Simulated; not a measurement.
# HfO2: random displacements

Aim: for HfO2, see what random moves of the atoms cost.

Method: DFT r2SCAN, scalar-relativistic, plane waves, PAW.

## (1) The system as given

Symmetry: Fm-3m, No. 225, cubic system. Conventional cell: a = 5.115 Å, b = 5.115 Å, c = 5.115 Å, α = 90.00°, β = 90.00°, γ = 90.00°. Hf (site symmetry m-3m) has 8 O at 2.21 Å in its first shell of neighbours. O (site symmetry -43m) has 4 Hf at 2.21 Å in its first shell of neighbours.

Structure file:

```xyz
12
Lattice="5.1150 0.0000 0.0000 0.0000 -5.1150 0.0000 0.0000 0.0000 -5.1150" Properties=species:S:1:pos:R:3 pbc="T T T"
Hf    0.0000   -2.5575   -2.5575
Hf    2.5575    0.0000   -2.5575
Hf    2.5575   -2.5575    0.0000
Hf    0.0000    0.0000    0.0000
O     1.2788   -1.2788   -1.2788
O     3.8363   -3.8363   -1.2788
O     3.8363   -1.2788   -3.8363
O     1.2788   -3.8363   -3.8363
O     3.8363   -3.8363   -3.8363
O     1.2788   -1.2788   -3.8363
O     1.2788   -3.8363   -1.2788
O     3.8363   -1.2788   -1.2788
```

No relaxation comes first: the listed cell is the starting point.

## (2) Zero of energy

The reference gives a free energy of -67504.6435 eV, pressure -8.43 GPa, largest force 0.000 eV/Å and gap on the mesh 4.21 eV. It was computed beforehand with the settings of the runs below.

## (3) The scan: random displacements

All atoms are moved at random with no net shift, in some cells together with a random strain.

## (4) rms move = 0.143 Å

input.yaml reads:

```yaml
crystal:
  lattice:
    - [5.0211767513, 0.031067106, 0.1055058386]
    - [-0.031067106, -5.0807467831, 0.1614508093]
    - [-0.1055058386, 0.1614508093, -4.8681068986]
  atoms:
    - { symbol: Hf, position: [0.0102820742, 0.4840567004, 0.5097351453] }
    - { symbol: Hf, position: [0.4722601593, 0.005639935, 0.4865346759] }
    - { symbol: Hf, position: [0.5073240011, 0.4985448647, -0.0137829072] }
    - { symbol: Hf, position: [-0.0033942782, 0.0402083689, 0.0166491529] }
    - { symbol: O, position: [0.2360023724, 0.2225655159, 0.2522018033] }
    - { symbol: O, position: [0.7723914282, 0.7905861626, 0.2399715] }
    - { symbol: O, position: [0.7669799649, 0.2394186944, 0.7628538639] }
    - { symbol: O, position: [0.2587426902, 0.7397848278, 0.7330883316] }
    - { symbol: O, position: [0.7612727198, 0.7409188657, 0.7619761213] }
    - { symbol: O, position: [0.2475187726, 0.2571668274, 0.76201559] }
    - { symbol: O, position: [0.2332834118, 0.7491586592, 0.2348715848] }
    - { symbol: O, position: [0.7373366836, 0.2319505781, 0.2538851384] }
basis:
  ecutwfc: 500
kpoints:
  mp_grid: { grid: [6, 6, 6] }
hamiltonian:
  xc: r2scan
scf:
  occupations: { method: gaussian, width: 0.05 }
output:
  forces: true
  stress: true
  eigenvalues: true
```

Launch:

```bash
$ dft run input.yaml --threads 2 --pin off --max-ram 5120MiB --backend cpu --events-out ev --progress --plain --runs-dir out
```

What it wrote (excerpt; [...] marks lines left out):

```text
Warning: RAYON_NUM_THREADS=2 ignored (pool sized by the plan → 2); use --threads N
[...]
Pseudopotentials: kind: paw
Pseudopotential: Hf, paw, valence charge 26, recommended cutoff 500 eV (meta_gga), Hf.paw
Pseudopotential: O, paw, valence charge 6, recommended cutoff 500 eV (meta_gga), O.paw
Functional definition: r2SCAN
[...]
Crystal: 12 atoms, lattice volume = 123.999 Å³
Basis set: ecut = 500 eV, 3141 PW (Γ), exchange–correlation on 160×160×144 points (64 copies of the dense FFT grid, shifted against one another)
Bands: 92, of which v1, the nominal top of the filled ones, is band 76 counted from 1 (75 counted from 0)
Symmetry: 1 space group operations
Space group: P1 (ITA 1), of the structure as read, at distance tolerance 5.0e-5 Å
k-points: 112 of 216 (time reversal used)
[...]
SCF iter   1: F=—  HF=-67501.420914 eV  |F-HF|=—  |Δ(HF+E_count)|=         —  Δρ=1.22e-2  dr2=1.69e-1  dr2_τ=9.97e-1  ethr=1.77e-3  ⟨swp⟩=5.7  Hψ=32777  notcnv=0  defer=321
[...]
SCF iter   9: F=-67501.701448 eV  HF=-67501.701448 eV  |F-HF|=2.56e-8  |Δ(HF+E_count)|=   1.44e-7  Δρ=5.20e-6  dr2=2.89e-8  dr2_τ=4.55e-9  ethr=6.58e-11  ⟨swp⟩=10.2  Hψ=43034  notcnv=0
[...]
SCF converged after 9 iterations
Free energy (F): -67501.701448 eV
[...]
E sigma→0 (E₀):  -67501.701448 eV
Fermi energy:    19.059363 eV
[...]
--- Forces (eV/Å), atoms counted from 1 ---
  atom   1  Hf    -2.04830777    -3.29907594    -0.29511935
  atom   2  Hf     2.83729731     3.43014424    -0.92229276
  atom   3  Hf     1.90997877    -3.51426337    -0.63128062
  atom   4  Hf    -3.11579873     6.87658836     3.47373188
  atom   5  O      3.17357250    -4.39462096    -2.83342822
  atom   6  O     -2.27035244     2.66242644    -2.14479437
  atom   7  O     -1.52755520    -1.33886130     1.65037828
  atom   8  O      0.95921150    -0.94441933    -0.32484890
[...]
--- Stress (GPa, compression-positive) ---
       19.212985      -2.668840      -9.571726
       -2.668840      12.917715       6.088206
       -9.571725       6.088210      34.118975
  P = ⅓ Tr σ = 22.0832 GPa (220.832 kbar)
--- Band table (eV; the first three rows and the last of 112) ---
[...]
```

Wall time 3.6 min (2 threads of Intel Xeon at 2.50GHz (Skylake/Cascade Lake), shared host); peak memory 1.4 GiB.

## (5) rms move = 0.097 Å

input.yaml reads:

```yaml
crystal:
  lattice:
    - [5.115, 0.0, 0.0]
    - [0.0, -5.115, 0.0]
    - [0.0, 0.0, -5.115]
  atoms:
    - { symbol: Hf, position: [-0.0189922489, 0.5076065397, 0.4982702927] }
    - { symbol: Hf, position: [0.4918562006, 0.0216723759, 0.4926828276] }
    - { symbol: Hf, position: [0.4909890546, 0.5046569936, -0.0072312596] }
    - { symbol: Hf, position: [0.0048807397, -0.0042749686, 0.0105889856] }
    - { symbol: O, position: [0.2449730386, 0.241641788, 0.2217020957] }
    - { symbol: O, position: [0.7529734392, 0.7464082134, 0.2563873616] }
    - { symbol: O, position: [0.7584273552, 0.2464898935, 0.7624370936] }
    - { symbol: O, position: [0.2477594417, 0.7253980517, 0.7496844408] }
    - { symbol: O, position: [0.7584849947, 0.7468051914, 0.7559028457] }
    - { symbol: O, position: [0.2491595167, 0.2654648728, 0.7568580843] }
    - { symbol: O, position: [0.2452601586, 0.7456678937, 0.2435336571] }
    - { symbol: O, position: [0.7742283093, 0.2524631548, 0.2591835751] }
basis:
  ecutwfc: 500
kpoints:
  mp_grid: { grid: [6, 6, 6] }
hamiltonian:
  xc: r2scan
scf:
  occupations: { method: gaussian, width: 0.05 }
output:
  forces: true
  stress: true
  eigenvalues: true
```

Launch:

```bash
$ dft run input.yaml --threads 2 --pin off --max-ram 5120MiB --backend cpu --events-out ev --progress --plain --runs-dir out
```

What it wrote (excerpt; [...] marks lines left out):

```text
[...]
SCF converged after 9 iterations
Free energy (F): -67503.870921 eV
[...]
E sigma→0 (E₀):  -67503.870921 eV
Fermi energy:    17.149999 eV
[...]
--- Forces (eV/Å), atoms counted from 1 ---
  atom   1  Hf     0.62643717    -0.18334228    -1.03340947
  atom   2  Hf     0.48066916     0.68897958    -0.64122405
  atom   3  Hf     0.50282789    -0.14457961     0.40180124
  atom   4  Hf    -0.58264845     0.37448858     1.06323095
  atom   5  O      1.90104952    -0.23049332    -2.13682210
  atom   6  O     -0.84890300    -0.79107531     0.16601008
  atom   7  O     -1.03095585     0.03135902     0.60324022
  atom   8  O      0.63194575    -2.28781447     0.31586817
[...]
--- Stress (GPa, compression-positive) ---
       -5.908437      -0.715423      -2.369624
       -0.715423      -4.924470       0.618038
       -2.369624       0.618039      -5.534897
  P = ⅓ Tr σ = -5.4559 GPa (-54.559 kbar)
--- Band table (eV; the first three rows and the last of 112) ---
[...]
```

Run time: 4.2 min. Hardware: 2 threads of Intel Xeon at 2.50GHz (Skylake/Cascade Lake), shared host; peak memory 1.5 GiB.

## (6) At rms move = 0.063 Å

input.yaml reads:

```yaml
crystal:
  lattice:
    - [4.9599901346, 0.0292719239, -0.0107283865]
    - [-0.0292719239, -5.0158330767, -0.0637005927]
    - [0.0107283865, -0.0637005927, -5.0522587132]
  atoms:
    - { symbol: Hf, position: [-0.0009919592, 0.5005418517, 0.5216273712] }
    - { symbol: Hf, position: [0.5012171737, -0.0001036157, 0.4995965935] }
    - { symbol: Hf, position: [0.5054301995, 0.4986019455, -0.0005642931] }
    - { symbol: Hf, position: [0.0004940155, -0.0011507685, -0.0077930723] }
    - { symbol: O, position: [0.2495845109, 0.2497670461, 0.2413125561] }
    - { symbol: O, position: [0.7473868821, 0.7385567006, 0.2520460749] }
    - { symbol: O, position: [0.7536807386, 0.2586109846, 0.7488994809] }
    - { symbol: O, position: [0.2445652157, 0.7445260439, 0.7366947353] }
    - { symbol: O, position: [0.7365373546, 0.7582468213, 0.7531297583] }
    - { symbol: O, position: [0.2655117723, 0.2457332402, 0.7465997901] }
    - { symbol: O, position: [0.2542839315, 0.7570488043, 0.2555470617] }
    - { symbol: O, position: [0.7423001647, 0.249620946, 0.2529039435] }
basis:
  ecutwfc: 500
kpoints:
  mp_grid: { grid: [6, 6, 6] }
hamiltonian:
  xc: r2scan
scf:
  occupations: { method: gaussian, width: 0.05 }
output:
  forces: true
  stress: true
  eigenvalues: true
```

Launch:

```bash
$ dft run input.yaml --threads 2 --pin off --max-ram 5120MiB --backend cpu --events-out ev --progress --plain --runs-dir out
```

What it wrote (excerpt; [...] marks lines left out):

```text
[...]
SCF converged after 9 iterations
Free energy (F): -67504.243764 eV
[...]
E sigma→0 (E₀):  -67504.243764 eV
Fermi energy:    18.623941 eV
[...]
--- Forces (eV/Å), atoms counted from 1 ---
  atom   1  Hf     0.35076586    -0.16609172     2.58305286
  atom   2  Hf    -0.39690423    -0.07647779     1.51539787
  atom   3  Hf    -0.65491243     0.04137800    -1.47503365
  atom   4  Hf     0.37744378     0.04011550    -1.68594395
  atom   5  O     -0.92112573    -0.38525781    -0.36178248
  atom   6  O      0.65937612    -0.48334574    -0.05037133
  atom   7  O      0.32841145     0.35079940    -0.65806359
  atom   8  O     -0.59593562    -0.15451810    -1.54718693
[...]
--- Stress (GPa, compression-positive) ---
       15.072188      -3.499765      -0.011682
       -3.499763       9.716441      -2.753980
       -0.011682      -2.753980       5.447284
  P = ⅓ Tr σ = 10.0786 GPa (100.786 kbar)
--- Band table (eV; the first three rows and the last of 112) ---
[...]
```

It took 3.9 min on 2 threads of Intel Xeon at 2.50GHz (Skylake/Cascade Lake), shared host; peak memory 1.4 GiB.

## (7) At rms move = 0.357 Å

input.yaml reads:

```yaml
crystal:
  lattice:
    - [5.13831564, -0.1869388837, -0.1054787135]
    - [0.1869388837, -5.2682083658, 0.2196314699]
    - [0.1054787135, 0.2196314699, -5.2562459907]
  atoms:
    - { symbol: Hf, position: [-0.0594425027, 0.4904667401, 0.5127139263] }
    - { symbol: Hf, position: [0.4979372365, 0.0010388688, 0.4702046987] }
    - { symbol: Hf, position: [0.4976476608, 0.5169133875, 0.0192724429] }
    - { symbol: Hf, position: [-0.0397758963, -0.0298820111, -0.0260594219] }
    - { symbol: O, position: [0.3126930972, 0.2564331818, 0.2806771819] }
    - { symbol: O, position: [0.6945266783, 0.7859271722, 0.2232992534] }
    - { symbol: O, position: [0.7725396668, 0.2107072263, 0.7556623304] }
    - { symbol: O, position: [0.2038170711, 0.6824475605, 0.7076585962] }
    - { symbol: O, position: [0.778018833, 0.7864033801, 0.7958475496] }
    - { symbol: O, position: [0.1965919652, 0.289281457, 0.752697524] }
    - { symbol: O, position: [0.3819437588, 0.7427626165, 0.2904369584] }
    - { symbol: O, position: [0.7635024312, 0.2675004203, 0.2175889601] }
basis:
  ecutwfc: 500
kpoints:
  mp_grid: { grid: [6, 6, 6] }
hamiltonian:
  xc: r2scan
scf:
  occupations: { method: gaussian, width: 0.05 }
output:
  forces: true
  stress: true
  eigenvalues: true
```

Launch:

```bash
$ dft run input.yaml --threads 2 --pin off --max-ram 5120MiB --backend cpu --events-out ev --progress --plain --runs-dir out
```

What it wrote (excerpt; [...] marks lines left out):

```text
Warning: RAYON_NUM_THREADS=2 ignored (pool sized by the plan → 2); use --threads N
[...]
[... 4 set-up lines as earlier in the session ...]
[...]
Crystal: 12 atoms, lattice volume = 141.786 Å³
Basis set: ecut = 500 eV, 3599 PW (Γ), exchange–correlation on 160×160×160 points (64 copies of the dense FFT grid, shifted against one another)
Bands: 92, of which v1, the nominal top of the filled ones, is band 76 counted from 1 (75 counted from 0)
[... 1 set-up line as earlier in the session ...]
Space group: P1 (ITA 1), of the structure as read, at distance tolerance 5.2e-5 Å
k-points: 112 of 216 (time reversal used)
[...]
SCF converged after 10 iterations
Free energy (F): -67489.956174 eV
[...]
E sigma→0 (E₀):  -67489.956174 eV
Fermi energy:    16.524845 eV
[...]
--- Forces (eV/Å), atoms counted from 1 ---
  atom   1  Hf     3.55835953     3.14236361    -1.84426550
  atom   2  Hf    -0.69877522    -9.79159868    -7.33387332
  atom   3  Hf    -1.41450148     5.56718732     3.22185438
  atom   4  Hf     8.96520771    -8.10377587    -5.06141159
  atom   5  O     -2.29147486    -0.86881273     1.43765560
  atom   6  O     16.77343197    -0.12024896     2.00561315
  atom   7  O     -3.32587318    -3.09398539     2.99467195
  atom   8  O      3.54991206    -4.73572912    -2.04178412
[...]
--- Stress (GPa, compression-positive) ---
       39.328478     -13.163874       4.070108
      -13.163880      18.326951      19.531475
        4.070105      19.531479      11.119029
  P = ⅓ Tr σ = 22.9248 GPa (229.248 kbar)
--- Band table (eV; the first three rows and the last of 112) ---
[...]
```

It took 4.2 min on 2 threads of Intel Xeon at 2.50GHz (Skylake/Cascade Lake), shared host; peak memory 1.6 GiB.

(Part 1 of 2 ends here.)
